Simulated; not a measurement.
# BH7OSSi2: one molecule under many settings, part 2 of 2

Gaussian basis; the settings change from run to run. The steps go on from the part before.

## Step 7: LC-wPBE/def2-SVPD

Set apart from the defaults: charge +1, multiplicity 2, a point charge of 1.00 e beside it.

in.yaml

```yaml
crystal:
  periodic: [false, false, false]
  atoms:
    - {symbol: Si, position_ang: [-1.232624, 0.661499, 1.737748]}
    - {symbol: O, position_ang: [-0.384547, 0.140005, 0.438451]}
    - {symbol: Si, position_ang: [1.085497, 0.283331, -0.298925]}
    - {symbol: B, position_ang: [1.087565, -0.885312, -1.921020]}
    - {symbol: S, position_ang: [-0.334609, -1.834272, -2.336942]}
    - {symbol: H, position_ang: [-1.404678, 2.137156, 1.685801]}
    - {symbol: H, position_ang: [-2.562003, 0.003921, 1.705685]}
    - {symbol: H, position_ang: [-0.527233, 0.300375, 2.995543]}
    - {symbol: H, position_ang: [2.154285, -0.112258, 0.664026]}
    - {symbol: H, position_ang: [1.315906, 1.714180, -0.653223]}
    - {symbol: H, position_ang: [2.012758, -1.001006, -2.666962]}
    - {symbol: H, position_ang: [-1.133418, -1.462717, -1.316284]}
basis:
  gaussian: {orbitals: def2-SVPD, point_charges: [{charge: 1.00, position_ang: [6.186, 0.772, 0.856]}]}
total_charge: 1
magnetization: {spin_polarized: true, initial_magnetization: 1}
hamiltonian: {xc: {name: LC-wPBE}}
output: {forces: true}
```

Launch:

```
$ dft run in.yaml --threads 4 --pin off --events-out ev --progress --plain --max-ram 10444MiB
```

The log of the run:

```text
Functional definition: LC-wPBE
  name "LC-wPBE"
  cite "Vydrov & Scuseria, J. Chem. Phys. 125, 234109 (2006) doi:10.1063/1.2409292"
  cite "Heyd & Scuseria, J. Chem. Phys. 120, 7274 (2004) doi:10.1063/1.1668634"
  cite "Ernzerhof & Perdew, J. Chem. Phys. 109, 3313 (1998) doi:10.1063/1.476928"
  cite "Perdew, Burke & Ernzerhof, Phys. Rev. Lett. 77, 3865 (1996) doi:10.1103/PhysRevLett.77.3865"
  parent pbe
  parameter omega = 0.4/bohr
  exchange = pbe_x_sr(omega) + exact_x_lr(omega)
  correlation = pbe_c
1518 factors; their error is unknown
831 factors; integrals over basis functions are off by at most 4.0e-5 eV
mean field evaluation 1: about -29389.2811 eV, gradient 4.7e1 eV
mean field evaluation 2: about -29371.8994 eV, gradient 7.8e1 eV
mean field evaluation 4: about -29397.4963 eV, gradient 2.3e0 eV
mean field evaluation 8: about -29397.5706 eV, gradient 3.8e-1 eV
mean field evaluation 16: about -29397.5515 eV, gradient 9.8e-3 eV
mean field evaluation 32: about -29397.5516 eV, gradient 2.3e-4 eV
mean field -29397.55155728 eV, -1080.3400933540 hartree, gradient 9.4e-7 eV, S^2 0.759276; 6 other end points of the search recorded, 0 dependent functions left out
the calculation of the forces begins
reference -29397.55155729 eV, -1080.3400933544 hartree; 32, 31 occupied and 142, 143 virtual orbitals, 1518 factors
Total energy: -29397.55155729 eV, -1080.3400933544 hartree
Atom 0 at    -1.232624     0.661499     1.737748 Å, force    -2.110915     0.834720     2.517764 eV/Å
Atom 1 at    -0.384547     0.140005     0.438451 Å, force     2.491342    -0.639228    -2.485436 eV/Å
Atom 2 at     1.085497     0.283331    -0.298925 Å, force    -1.321883     1.717880     3.219017 eV/Å
Atom 3 at     1.087565    -0.885312    -1.921020 Å, force    -1.320992    -2.609533    -2.967943 eV/Å
Atom 4 at    -0.334609    -1.834272    -2.336942 Å, force     1.025808     1.112976     1.041110 eV/Å
Atom 5 at    -1.404678     2.137156     1.685801 Å, force     0.186931    -0.052581    -0.226078 eV/Å
Atom 6 at    -2.562003     0.003921     1.705685 Å, force     0.124097    -0.059155    -0.146197 eV/Å
Atom 7 at    -0.527233     0.300375     2.995543 Å, force     0.206898    -0.088813    -0.194122 eV/Å
Atom 8 at     2.154285    -0.112258     0.664026 Å, force     0.119323    -0.579550    -0.411181 eV/Å
Atom 9 at     1.315906     1.714180    -0.653223 Å, force    -0.043978    -0.192945    -0.781688 eV/Å
Atom 10 at     2.012758    -1.001006    -2.666962 Å, force     0.737154     0.632179     0.371205 eV/Å
Atom 11 at    -1.133418    -1.462717    -1.316284 Å, force    -0.416135    -0.125027    -0.038423 eV/Å
Dipole moment:     0.212774    -0.192470    -0.604541 e Å
```

It took 23 s on 4 threads of Arm Neoverse V1, shared host; peak memory 0.89 GiB.

Largest force 4.167 eV/Å, ⟨S²⟩ 0.759.

## Step 8: rPW86-PBE/def2-mTZVPP

Options: coordinates scaled by 1.25, rVV10 dispersion.

in.yaml

```yaml
crystal:
  periodic: [false, false, false]
  atoms:
    - {symbol: Si, position_ang: [-1.540781, 0.826874, 2.172185]}
    - {symbol: O, position_ang: [-0.480684, 0.175006, 0.548064]}
    - {symbol: Si, position_ang: [1.356872, 0.354163, -0.373656]}
    - {symbol: B, position_ang: [1.359456, -1.106639, -2.401275]}
    - {symbol: S, position_ang: [-0.418261, -2.292840, -2.921178]}
    - {symbol: H, position_ang: [-1.755847, 2.671445, 2.107252]}
    - {symbol: H, position_ang: [-3.202504, 0.004901, 2.132107]}
    - {symbol: H, position_ang: [-0.659041, 0.375468, 3.744428]}
    - {symbol: H, position_ang: [2.692856, -0.140323, 0.830033]}
    - {symbol: H, position_ang: [1.644883, 2.142725, -0.816528]}
    - {symbol: H, position_ang: [2.515947, -1.251258, -3.333702]}
    - {symbol: H, position_ang: [-1.416773, -1.828397, -1.645355]}
basis:
  gaussian: {orbitals: def2-mTZVPP}
hamiltonian: {xc: {name: rPW86-PBE}, dispersion: rvv10}
output: {forces: true}
```

Same command.

The log of the run:

```text
Functional definition: rPW86-PBE+rVV10
  name "rPW86-PBE+rVV10"
  cite "Murray, Lee & Langreth, J. Chem. Theory Comput. 5, 2754 (2009) doi:10.1021/ct900365q"
  cite "Perdew, Burke & Ernzerhof, Phys. Rev. Lett. 77, 3865 (1996) doi:10.1103/PhysRevLett.77.3865"
  cite "Vydrov & Van Voorhis, J. Chem. Phys. 133, 244103 (2010) doi:10.1063/1.3521275"
  cite "Sabatini, Gorni & de Gironcoli, Phys. Rev. B 87, 041108(R) (2013) doi:10.1103/PhysRevB.87.041108"
  parent "pbe"
  exchange = rpw86_x
  correlation = pbe_c + rvv10(6.3, 0.0093)
1467 factors; their error is unknown
mean field evaluation 1: about -29438.0516 eV, gradient 7.3e1 eV
mean field evaluation 2: about -29266.5688 eV, gradient 1.8e2 eV
mean field evaluation 4: about -29443.5105 eV, gradient 3.9e1 eV
mean field evaluation 8: about -29447.8590 eV, gradient 2.0e0 eV
mean field evaluation 16: about -29447.8335 eV, gradient 3.9e-3 eV
mean field -29447.83348040 eV, -1082.1879199461 hartree, gradient 3.0e-5 eV, S^2 0.000000; 0 other end points of the search recorded, 0 dependent functions left out
the calculation of the forces begins
reference -29447.83363501 eV, -1082.1879256282 hartree; 32, 32 occupied and 127, 127 virtual orbitals, 1467 factors
Total energy: -29447.83363501 eV, -1082.1879256282 hartree
Atom 0 at    -1.540781     0.826874     2.172185 Å, force     0.947052    -0.077932    -0.717522 eV/Å
Atom 1 at    -0.480684     0.175006     0.548064 Å, force     0.802224     1.026319     0.972599 eV/Å
Atom 2 at     1.356872     0.354163    -0.373656 Å, force    -0.832388     0.520878     1.273026 eV/Å
Atom 3 at     1.359456    -1.106639    -2.401275 Å, force    -0.424266    -0.810190    -0.854929 eV/Å
Atom 4 at    -0.418261    -2.292840    -2.921178 Å, force     0.792122     2.790059     3.367335 eV/Å
Atom 5 at    -1.755847     2.671445     2.107252 Å, force     0.330240    -2.881850     0.064824 eV/Å
Atom 6 at    -3.202504     0.004901     2.132107 Å, force     2.696242     1.228148    -0.084502 eV/Å
Atom 7 at    -0.659041     0.375468     3.744428 Å, force    -1.369304     0.673943    -2.466877 eV/Å
Atom 8 at     2.692856    -0.140323     0.830033 Å, force    -2.022137     0.712582    -1.812779 eV/Å
Atom 9 at     1.644883     2.142725    -0.816528 Å, force    -0.461191    -2.693798     0.644767 eV/Å
Atom 10 at     2.515947    -1.251258    -3.333702 Å, force    -2.735391     0.328327     2.186256 eV/Å
Atom 11 at    -1.416773    -1.828397    -1.645355 Å, force     2.276796    -0.816487    -2.572198 eV/Å
Dipole moment:     0.067699     0.115735     0.122828 e Å
```

Wall time 6.5 s (4 threads of Arm Neoverse V1, shared host).

Largest force 4.444 eV/Å, dipole 0.87 D.

## Step 9: revPBE/6-31++G**

Set apart from the defaults: the search for lower states set to off.

in.yaml

```yaml
crystal:
  periodic: [false, false, false]
  atoms:
    - {symbol: Si, position_ang: [-1.232624, 0.661499, 1.737748]}
    - {symbol: O, position_ang: [-0.384547, 0.140005, 0.438451]}
    - {symbol: Si, position_ang: [1.085497, 0.283331, -0.298925]}
    - {symbol: B, position_ang: [1.087565, -0.885312, -1.921020]}
    - {symbol: S, position_ang: [-0.334609, -1.834272, -2.336942]}
    - {symbol: H, position_ang: [-1.404678, 2.137156, 1.685801]}
    - {symbol: H, position_ang: [-2.562003, 0.003921, 1.705685]}
    - {symbol: H, position_ang: [-0.527233, 0.300375, 2.995543]}
    - {symbol: H, position_ang: [2.154285, -0.112258, 0.664026]}
    - {symbol: H, position_ang: [1.315906, 1.714180, -0.653223]}
    - {symbol: H, position_ang: [2.012758, -1.001006, -2.666962]}
    - {symbol: H, position_ang: [-1.133418, -1.462717, -1.316284]}
basis:
  gaussian: {orbitals: "6-31++G**"}
hamiltonian: {xc: {name: revPBE}}
scf: {lower_state_search: off}
```

The command is unchanged.

The log of the run:

```text
Functional definition: revPBE
  name "revPBE"
  cite "Zhang & Yang, Phys. Rev. Lett. 80, 890 (1998) doi:10.1103/PhysRevLett.80.890"
  cite "Perdew, Burke & Ernzerhof, Phys. Rev. Lett. 77, 3865 (1996) doi:10.1103/PhysRevLett.77.3865"
  parameter kappa = 1.245
  parameter beta = 0.06672455060314922
  exchange = pbe_x(kappa = kappa, mu = beta*pi^2/3)
  correlation = pbe_c(beta = beta)
these checks for a lower state are left out or cut short: stability, starts, cluster_reference, orbital_swaps, neighbouring_geometries, increment
1478 factors; their error is unknown
mean field evaluation 1: about -29412.3210 eV, gradient 6.8e1 eV
mean field evaluation 2: about -29359.8560 eV, gradient 1.6e2 eV
mean field evaluation 4: about -29421.3931 eV, gradient 2.1e1 eV
mean field evaluation 8: about -29422.7160 eV, gradient 2.9e-1 eV
mean field evaluation 16: about -29422.6483 eV, gradient 1.3e-4 eV
mean field -29422.64831447 eV, -1081.2623821694 hartree, gradient 1.7e-6 eV, S^2 0.000000; 0 other end points of the search recorded, 0 dependent functions left out
reference -29422.64844690 eV, -1081.2623870362 hartree; 32, 32 occupied and 117, 117 virtual orbitals, 1478 factors
Total energy: -29422.64844690 eV, -1081.2623870362 hartree
Checks for a lower state left out: stability, starts, cluster_reference, orbital_swaps, neighbouring_geometries, increment
```

It took 1 s on 4 threads of Arm Neoverse V1, shared host.

## Step 10: B3LYP5/def2-TZVP

Options: multiplicity 3, restricted open-shell orbitals.

in.yaml: that of step 9 with these lines changed.

```diff
@@ -16,4 +16,4 @@
 basis:
-  gaussian: {orbitals: "6-31++G**"}
-hamiltonian: {xc: {name: revPBE}}
-scf: {lower_state_search: off}
+  gaussian: {orbitals: def2-TZVP}
+magnetization: {spin_polarized: false, initial_magnetization: 2}
+hamiltonian: {xc: {name: B3LYP5}}
```

Launched as before.

The log of the run:

```text
Functional definition: B3LYP5
  name "B3LYP5"
  cite "Stephens, Devlin, Chabalowski & Frisch, J. Phys. Chem. 98, 11623 (1994) doi:10.1021/j100096a001"
  cite "Becke, Phys. Rev. A 38, 3098 (1988) doi:10.1103/PhysRevA.38.3098"
  cite "Lee, Yang & Parr, Phys. Rev. B 37, 785 (1988) doi:10.1103/PhysRevB.37.785"
  cite "Vosko, Wilk & Nusair, Can. J. Phys. 58, 1200 (1980) doi:10.1139/p80-159"
  parameter a0 = 0.2
  parameter ax = 0.72
  parameter ac = 0.81
  exchange = (1 - a0 - ax)*slater_x + ax*b88_x + a0*exact_x
  correlation = (1 - ac)*vwn5_c + ac*lyp_c
1421 factors; their error is unknown
mean field evaluation 1: about -29415.0414 eV, gradient 6.3e1 eV
mean field evaluation 2: about -29372.1162 eV, gradient 1.3e2 eV
mean field evaluation 4: about -29422.0539 eV, gradient 2.1e1 eV
mean field evaluation 8: about -29423.7809 eV, gradient 3.3e-1 eV
mean field evaluation 16: about -29423.8520 eV, gradient 5.5e-4 eV
mean field evaluation 32: about -29423.8520 eV, gradient 3.6e-5 eV
mean field -29423.85198852 eV, -1081.3066163750 hartree, gradient 9.6e-6 eV, S^2 2.000000; 5 other end points of the search recorded, 0 dependent functions left out
reference -29423.85230609 eV, -1081.3066280456 hartree; 33, 31 occupied and 182, 184 virtual orbitals, 1421 factors
Total energy: -29423.85230609 eV, -1081.3066280456 hartree
```

Wall time 20 s (4 threads of Arm Neoverse V1, shared host); peak memory 1.2 GiB.

## Step 11: All runs side by side

```csv
level,charge,multiplicity,geometry,functions,energy (eV),time
PBE/cc-pVTZ-DK,1,2,relaxed,260,-29470.868,14 s
RPA/def2-TZVP,0,1,relaxed,215,-29391.430,18 s
RPA/aug-cc-pVTZ,-1,2,relaxed,403,-29393.399,6.1 min
RPBE/6-31G*,0,1,relaxed,101,-29425.878,1 s
r2SCAN/x2c-TZVPPall,0,1,shaken,286,-29488.952,19 s
LC-wPBE/def2-SVPD,1,2,"relaxed, point charge",174,-29397.552,23 s
rPW86-PBE/def2-mTZVPP,0,1,scaled,159,-29447.834,6.5 s
revPBE/6-31++G**,0,1,relaxed,149,-29422.648,1 s
B3LYP5/def2-TZVP,0,3,relaxed,215,-29423.852,20 s
```

## Step 12: Results

The summary covers parts 1 to 2.

| quantity | value |
| --- | --- |
| runs | 9 |
| quickest | RPBE/6-31G*, 1 s |
| slowest | RPA/aug-cc-pVTZ, 6.1 min |
| spread of total energies, same state and geometry | 34.4 eV |

**Reading.** Run time spans a factor of 369, from RPBE/6-31G* to RPA/aug-cc-pVTZ. The jobs differ in tasks and options as well as level. The totals spread over 34 eV; they can't be compared across methods or bases.
